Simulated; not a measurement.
# CO on Cu (Copper) (111)

Aim: for Cu (Copper), prepare the clean (111) slab, then find where and how strongly CO adsorbs.

Method: DFT PBE, scalar-relativistic, plane waves, PAW.

1 further run of the same task is left out (set aside as unsound or not needed). Runs told in other sessions of the task aren't counted.

## 1. Starting point

Symmetry: Fm-3m, No. 225, cubic system. The conventional cell has a = 3.630 Å, b = 3.630 Å, c = 3.630 Å, α = 90.00°, β = 90.00°, γ = 90.00°. Cu (site symmetry m-3m) is surrounded by 12 Cu at 2.57 Å.

Structure file:

```xyz
1
Lattice="0.0000 1.8149 1.8149 1.8149 0.0000 1.8149 1.8149 1.8149 0.0000" Properties=species:S:1:pos:R:3 pbc="T T T"
Cu    0.0000    0.0000    0.0000
```

It is the result of an earlier relaxation at this level (volume 11.96 Å³/atom; gap on the mesh: none (metal)).

## 2. The slab

Miller indices refer to the conventional cell of the relaxed bulk, Fm-3m (No. 225): a = 3.630 Å, b = 3.630 Å, c = 3.630 Å, α = 90.00°, β = 90.00°, γ = 90.00°.

A (111) slab, 6.3 Å thick as cut, with 17 Å of vacuum, in a 2×1 surface cell; its outer planes are Cu (top) and Cu (bottom).

The slab as cut. Layers, bottom to top:

| plane | atoms per cell | height over the lowest (Å) |
| --- | --- | --- |
| 1 | Cu2 | 0.00 |
| 2 | Cu2 | 2.10 |
| 3 | Cu2 | 4.19 |
| 4 | Cu2 | 6.29 |

## 3. The clean surface, relaxed

File input.yaml:

```yaml
crystal:
  lattice:
    - [5.133239212, 0.0, 0.0]
    - [-1.283309803, 2.2227577806, 0.0]
    - [0.0, 0.0, 23.2869083985]
  atoms:
    - { symbol: Cu, position: [0.3333333333, 0.3333333333, 0.3650119567] }
    - { symbol: Cu, position: [0.8333333333, 0.3333333333, 0.3650119567] }
    - { symbol: Cu, position: [0.6666666667, 0.6666666667, 0.4550039856] }
    - { symbol: Cu, position: [0.1666666667, 0.6666666667, 0.4550039856] }
    - { symbol: Cu, position: [0.0, 0.0, 0.5449960144] }
    - { symbol: Cu, position: [0.5, 0.0, 0.5449960144] }
    - { symbol: Cu, position: [0.3333333333, 0.3333333333, 0.6349880433] }
    - { symbol: Cu, position: [0.8333333333, 0.3333333333, 0.6349880433] }
basis:
  ecutwfc: 420
kpoints:
  mp_grid: { grid: [7, 13, 1] }
hamiltonian:
  xc: pbe
scf:
  occupations: { method: gaussian, width: 0.1 }
output:
  forces: true
  eigenvalues: true
  write_density: true
  write_potential: true
  elf: true
  volumetric_format: npy
relax:
  adjacent_minimum: "off"
  f_tol: 0.03
  max_steps: 70
  constraints: [{ sites: [0, 1, 2, 3] }]
efield:
  axis: 3
  dipole_correction: true
```

Started as:

```bash
$ dft run input.yaml --threads 2 --pin off --max-ram 5120MiB --backend cpu --events-out ev --progress --plain --runs-dir out
```

The log of the run:

```text
Warning: crystal.symmetry: narrowed to the stabiliser of the k-point mesh — unitary ops 4 → 2; excluded 2 operations that carry a point of the 7×13×1 mesh (shift [0, 0, 0]) off the mesh (the run samples exactly the mesh kpoints.mp_grid names, as under crystal.symmetry.detect: false, and its converged state has the mesh's symmetry, not the crystal's; ε∞, the Born charges and the force constants of a linear response (`dielectric:` by the response, `phonons.method: dfpt`) are averaged over those of the crystal's operations that the state keeps within a tolerance, where `mesh_tensors`, `unaveraged_element` or `gamma_mean_max_change_ev_ang2` stands beside them; a row that `dielectric.field_direction` solves alone is averaged likewise, with nothing beside; a Γ-centred mesh of equal divisions is mapped onto itself by every operation and keeps the whole group, as does a half-shifted one under kpoints.further_shifts: images)
Warning: RAYON_NUM_THREADS=2 ignored (pool sized by the plan → 2); use --threads N
Engine: dft, x86_64-unknown-linux-gnu
Pseudopotentials: kind: paw
Pseudopotential: Cu, paw, valence charge 19, recommended cutoff 420 eV (normal), Cu.paw
Functional definition: PBE
  parameter kappa = 0.804
  parameter beta = 0.06672455060314922
  exchange = pbe_x(kappa = kappa, mu = beta*pi^2/3)
  correlation = pbe_c(beta = beta)
Crystal: 8 atoms, lattice volume = 265.702 Å³
Basis set: ecut = 420 eV, 5263 PW (Γ), exchange–correlation on 72×36×320 points (8 copies of the dense FFT grid, shifted against one another)
Bands: 92, of which v1, the nominal top of the filled ones, is band 76 counted from 1 (75 counted from 0)
Symmetry: 2 space group operations
k-points: 46 of 91 (time reversal used)
Non-local potential: Cu, projectors of the file, l = 0: 3, l = 1: 2, l = 2: 3, l = 3: 1
PAW form: soft (Blöchl's): semilocal exchange-correlation on the pseudo side does not see the compensation charge
PAW one-centre angular grid: Cu, 590 points (default); XC on 64 Gauss nodes
Initial density: superposition of atomic densities (neutral atoms: chi_scale 0, normalization atom), corrected by the library's trained network
Initial wavefunctions: pseudopotential atomic-orbital guess
Functional: x = pbe(κ = 0.804, μ = 0.2195149727645171), c = pbe(β = 0.06672455060314922)
SCF iter   1: F=—  HF=-52999.499197 eV  |F-HF|=—  |Δ(HF+E_count)|=         —  Δρ=1.30e-3  dr2=2.93e-2  ethr=1.77e-3  p=0.000 e·Å  D=1.60e-13 V/Å  ΔV_dip=-0.00 eV  dr2_dipole=8.50e-8  V_vac-E_F(+/−)=4.81/4.81 eV  ⟨swp⟩=7.4  Hψ=17692  notcnv=0  defer=154
efield: sawtooth ramp at fractional position 0.9500 (placed from the atoms, in the widest stretch of the axis that holds none; the zero of the levels goes with the place), width 0.1000; the density the first Hamiltonian is built on has a dipole p = 0.000 e·Å; the dipole correction subtracts the counter field D = 1.60e-13 V/Å, which shifts the + side's vacuum level by -0.00 eV against the − side's; the planar-averaged density in the ramp window peaks in size at 5.5e-5 e/Å³
preconditioner: auto → LDOS  [metal: Δε(μ)=0.021 eV  Ē_g=8.315 eV  σ=0.100 eV  W_gap=0.12  n_scr=54 (ndim 8)  ℏωp=21.4 eV  f_vac=0.599  D(μ)=3.13/eV (n_scr^D=16)  β→1.0]
SCF iter   2: F=—  HF=-52999.511409 eV  |F-HF|=—  |Δ(HF+E_count)|=   1.22e-2  Δρ=2.60e-3  dr2=1.86e-2  ethr=1.93e-5  p=-0.000 e·Å  D=-1.68e-5 V/Å  ΔV_dip=0.00 eV  dr2_dipole=1.17e-7  V_vac-E_F(+/−)=4.88/4.88 eV  ⟨swp⟩=2.7  Hψ=8766  notcnv=0  defer=334
SCF iter   3: F=—  HF=-52999.507888 eV  |F-HF|=—  |Δ(HF+E_count)|=   3.52e-3  Δρ=4.36e-4  dr2=5.59e-4  ethr=1.22e-5  p=-0.000 e·Å  D=-5.39e-6 V/Å  ΔV_dip=0.00 eV  dr2_dipole=4.33e-8  V_vac-E_F(+/−)=4.85/4.85 eV  ⟨swp⟩=2.0  Hψ=5800  notcnv=0  defer=334
SCF iter   4: F=—  HF=-52999.507975 eV  |F-HF|=—  |Δ(HF+E_count)|=   8.75e-5  Δρ=6.74e-4  dr2=1.12e-3  ethr=3.68e-7  p=-0.000 e·Å  D=-1.70e-6 V/Å  ΔV_dip=0.00 eV  dr2_dipole=4.40e-9  V_vac-E_F(+/−)=4.83/4.83 eV  ⟨swp⟩=3.0  Hψ=8390  notcnv=0  defer=334
iter 5 did not close the SCF: its close was put off for the readings that it lacked (scf_convergence_deferred on its scf_iter line)
SCF iter   5: F=-52999.507915 eV  HF=-52999.507904 eV  |F-HF|=1.14e-5  |Δ(HF+E_count)|=   7.14e-5  Δρ=6.44e-5  dr2=1.32e-5  ethr=3.68e-7  p=0.000 e·Å  D=1.07e-6 V/Å  ΔV_dip=-0.00 eV  dr2_dipole=1.03e-10  V_vac-E_F(+/−)=4.83/4.83 eV  ⟨swp⟩=2.0  Hψ=5877  notcnv=0  defer=333
SCF iter   6: F=-52999.507921 eV  HF=-52999.507919 eV  |F-HF|=1.79e-6  |Δ(HF+E_count)|=   1.57e-5  Δρ=4.73e-5  dr2=3.34e-6  ethr=8.70e-9  p=-0.000 e·Å  D=-1.78e-7 V/Å  ΔV_dip=0.00 eV  dr2_dipole=8.07e-12  V_vac-E_F(+/−)=4.83/4.83 eV  ⟨swp⟩=20.2  Hψ=44091  notcnv=0
SCF 1 converged in 6 iterations: F = -52999.507921 eV  dr2 = 3.34e-6
relax step   1: F+E_penalty+E_count = -52999.50792115 eV  Δ(F+E_penalty+E_count) = +0.000e0 eV  max|allowed force component| = 8.456e-2 eV/Å  Δτ_max = 0.0000 Å  (6 SCF iters, dr2 threshold 2.25e-5 eV, accepted)
[... 19 lines left out ...]
relax step   2: F+E_penalty+E_count = -52999.50995303 eV  Δ(F+E_penalty+E_count) = -2.032e-3 eV  max|allowed force component| = 5.109e-2 eV/Å  Δτ_max = 0.0169 Å  (10 SCF iters, accepted)
[... 14 lines left out ...]
relax step   3: F+E_penalty+E_count = -52999.51114011 eV  Δ(F+E_penalty+E_count) = -1.187e-3 eV  max|allowed force component| = 3.182e-3 eV/Å  Δτ_max = 0.0272 Å  (10 SCF iters, accepted)
WARN: The output density's exchange-correlation potential varies sharply where the density is thin. Do not read a vacuum level from v_tot or v_xc, or from such a field of the output density. On a cell that repeats whose density bears no net charge and no dipole along the vacuum's axis use v_es (v_loc + v_h of the components); under efield.dipole_correction with no amplitude use v_es + v_field, which holds any external_charges[].barrier, or the levels of the report's work_function block, which leave it out; under a non-zero efield.amplitude the vacuum is tilted and has no level; on a cell that repeats and bears such a dipole with no correction it is tilted too, and efield.dipole_correction with no amplitude gives each side of its ramp a level where efield: is served; in a cell that repeats whose density bears a net charge (total_charge, or a fill off its count) it is curved and has none; of a slab under crystal.periodic whose density bears no net charge use v_es, which has a level on each side, short of where the two are joined; of another it falls or rises all the way out and has none; of a slab beside external_charges read slab_vacuum_level instead, which it has where they leave it neutral. The grid or the basis barely resolves most such structure, and the values can differ between equally converged runs; as a rule a tighter scf.convergence.dr2_threshold does not remove it. Where the density itself ripples (under the LDA too) a higher basis.ecutwfc lessens it. The files hold the spikes' plane waves up to the density's cutoff. Files: v_tot_of_output_density and the like, and their columns of v_z.tsv (output.write_potential); v_xc_of_output_density and the like, and their columns of v_comp_z.tsv (output.write_potential_components). Measured: with its Gaussian average of σ = 0.25 Å subtracted twice, the exchange-correlation potential is over 0.1 eV at 2 of the grid points where the equally averaged density (valence and model cores) is under 1e-3 e/Å³, and 0.113 eV at the most among them, at an averaged density of 7.4e-9 e/Å³. The input density's (outcome.potential() and, of a run that writes arrays, v_tot and v_xc) is over 0.1 eV, so measured, at 70 points of its own thin density, 0.143 eV at the most. See output.write_potential in the manual, Limitations
SCF converged after 10 iterations
Free energy (F): -52999.511140 eV
Harris-Foulkes:  -52999.511140 eV  (|F-HF|=3.86e-8)
Internal energy: -52999.496156 eV  (E = F + TS)
E sigma→0 (E₀):  -52999.503648 eV
Entropy (-TS):   -0.014984 eV (-1.873 meV/atom)
Fermi energy:    2.870664 eV
Dipole field:    D = 0.000491 V/Å  (p = 0.000720 e·Å, saw-weighted, corrected)
Work function:   Φ+ = 4.8287 eV   Φ− = 4.8401 eV
Levels:          The Fermi level and band energies are counted from a zero that moves with the ramp; work functions are not
--- Per-component energies (eV) ---
  E_band       = -4949.317734
  E_kinetic    = 2396.364718
  E_local      = -334031.649711  (includes V_loc(G=0)·N_el)
  E_nonlocal   = 3128.690425
  E_hartree    = 164053.854682
  E_xc         = -711.265975
  E_vxc        = -917.368312  (∫ρ·V_xc dr)
  E_paw        = -13312.857241  (= ΣΔE_a)
  E_vpaw       = -3633.059060  (= ΣTr[D̂ρ^β])
  E_aug_tail   = 0.002152  (compensation charges beyond the density's cutoff)
  E_efield     = 0.000000  (sawtooth field / dipole correction)
  E_vefield    = 0.000996  (∫n·V_field dr)
  E_ewald      = 125477.364793
  E_smearing   = -0.014984  (= −TS)
  E_closure    = 0.000000  (closes the sum)
  Σ components = -52999.511140   (vs F -52999.511140, Δ=0.00e0)
--- Forces (eV/Å), atoms counted from 1 ---
  atom   1  Cu    -0.00053077    -0.00531621     0.08201600
  atom   2  Cu    -0.00053077    -0.00531621     0.08201600
  atom   3  Cu    -0.00093805     0.00125142    -0.08396220
  atom   4  Cu    -0.00093805     0.00125142    -0.08396220
  atom   5  Cu     0.00102645     0.00226286    -0.00123449
  atom   6  Cu     0.00102645     0.00226286    -0.00123449
  atom   7  Cu     0.00044254     0.00180113     0.00318186
  atom   8  Cu     0.00044254     0.00180113     0.00318186
  max |Σ_I F_I| component: 2.34e-6 eV/Å
--- Band table (eV; the first three rows and the last of 46) ---
  k-point 0: bands = ["-109.6355", "-109.6261", "-109.6207", "-109.6128", "-109.3232", "-109.3146", "-109.3046", "-109.2960", "-67.0445", "-67.0351", "-67.0332", "-66.9983", "-66.9891", "-66.9808", "-66.9777", "-66.9718", "-66.9708", "-66.9589", "-66.9567", "-66.9445", "-66.7587", "-66.7420", "-66.6969", "-66.6832", "-66.6795", "-66.6759", "-66.6659", "-66.6590", "-66.6543", "-66.6465", "-66.6333", "-66.6253", "-5.9763", "-4.6606", "-2.9872", "-2.1546", "-1.8885", "-1.7473", "-1.3520", "-1.2460", "-1.1756", "-0.8202", "-0.2387", "-0.1144", "-0.0852", "-0.0329", "-0.0240", "-0.0205", "0.0235", "0.0257", "0.0775", "0.2568", "0.2780", "0.2890", "0.2920", "0.3462", "0.3474", "0.5764", "0.6011", "0.7933", "0.8103", "0.9498", "0.9527", "1.1036", "1.1484", "1.2631", "1.2669", "1.3152", "1.3376", "1.3446", "1.3844", "1.3879", "1.4259", "1.6373", "1.6538", "1.7664", "2.7039", "2.7534", "3.6931", "4.2604", "4.4836", "7.1464", "7.1802", "7.3931", "8.0344", "8.3942", "8.7132", "8.9836", "10.2044", "10.4144", "10.6542", "11.8174"]
[... 3 lines left out ...]
--- Relaxed structure (3 steps of the walk, 3 accepted, 0 SCFs on fresh bases) ---
  F+E_penalty+E_count = -52999.51114011 eV   max|allowed force component| = 3.182e-3 eV/Å
  atoms:
    - { symbol: Cu, position: [0.3333333333, 0.3333333333, 0.36501195670000003] }
    - { symbol: Cu, position: [0.8333333333000001, 0.3333333333, 0.36501195670000003] }
    - { symbol: Cu, position: [0.6666666667, 0.6666666667, 0.4550039856] }
    - { symbol: Cu, position: [0.1666666667, 0.6666666667, 0.4550039856] }
    - { symbol: Cu, position: [0.00243161136436474, 0.006979771007606207, 0.5443549739520015] }
    - { symbol: Cu, position: [0.5024316113643648, 0.006979771007606207, 0.5443549739520015] }
    - { symbol: Cu, position: [0.3363679112618302, 0.3426018331058678, 0.6333348221357445] }
    - { symbol: Cu, position: [0.8363679112618305, 0.3426018331058678, 0.6333348221357445] }
```

Wall time 7.2 min (2 threads of Intel Xeon at 2.50GHz (Skylake/Cascade Lake), shared host); peak memory 1.1 GiB.

Relaxation path:

| step | energy from step 1 (eV/cell) | largest force component (eV/Å) |
| --- | --- | --- |
| 1 | 0.0000 | 0.0846 |
| 2 | -0.0020 | 0.0511 |
| 3 | -0.0032 | 0.0032 |

Step 1 is the start.

A dipole layer in the vacuum cancels the field that periodic copies would set up if the slab's two faces differ.

Atoms 1, 2, 3, 4, counted from 1, stay fixed.

This gives work function 4.83 eV.

Plane-averaged electrostatic potential energy of an electron across the slab, counted from the Fermi level:

(z (Å), V (eV)): (2.62, 4.84), (2.91, 4.84), (3.49, 4.84), (3.78, 4.84), (4.08, 4.84), (4.37, 4.84), (4.95, 4.84), (5.24, 4.83), (5.53, 4.82), (5.82, 4.80), (6.40, 4.65), (6.69, 4.44), (6.99, 4.00), (7.28, 3.05), (7.86, -5.07), (8.15, -13.05), (8.44, -16.87), (9.02, -8.51), (9.31, -1.43), (9.61, 0.09), (9.90, -3.96), (10.48, -16.78), (10.77, -16.22), (11.06, -10.36), (11.35, -2.65), (11.93, -2.97), (12.23, -10.77), (12.52, -16.39), (12.81, -16.67), (13.39, -3.66), (13.68, -0.01), (13.97, -2.16), (14.26, -9.62), (14.85, -16.69), (15.14, -12.17), (15.43, -4.02), (16.01, 3.20), (16.30, 4.06), (16.59, 4.47), (16.88, 4.66), (17.47, 4.79), (17.76, 4.81), (18.05, 4.82), (18.34, 4.82), (18.92, 4.83), (19.21, 4.83), (19.50, 4.83), (19.79, 4.83), (20.38, 4.83), (20.67, 4.83)

Density in a lattice plane of the grid's cell (edges 5.13 and 23.29 Å, at 0.333 of the third edge), which holds Cu.

Ten even steps from '0' (-0.01 e/Å³) to '9' (19.84 e/Å³):
```
000000
000000
000000
000000
000000
000000
007007
000000
000000
000000
000000
000000
009009
000000
000000
000000
000000
000000
000000
000000
```
Columns run along the first of these edges and rows up along the second, over one cell in 6 and 20 even steps from the bottom left corner. Atoms in the plane (fractional): Cu at (0.33, 0.37), Cu at (0.83, 0.37), Cu at (0.34, 0.63), Cu at (0.84, 0.63).

ELF in the same plane.

Ten even steps from ' ' (0.00) to '@' (0.58):
```
            
            
            
            
            
::::::::::::
::--%%::--%%
------------
----==----==
----==----==
::--==::--==
------------
::--@@::--@@
::::::::::::
            
            
            
            
            
            
```
Columns run along the first of these edges and rows up along the second, over one cell in 6 and 20 even steps from the bottom left corner. Atoms in the plane (fractional): Cu at (0.33, 0.37), Cu at (0.83, 0.37), Cu at (0.34, 0.63), Cu at (0.84, 0.63).

Both are smooth fields of the valence electrons: close to the nuclei they are not physical.

[end of part 1 of 4]
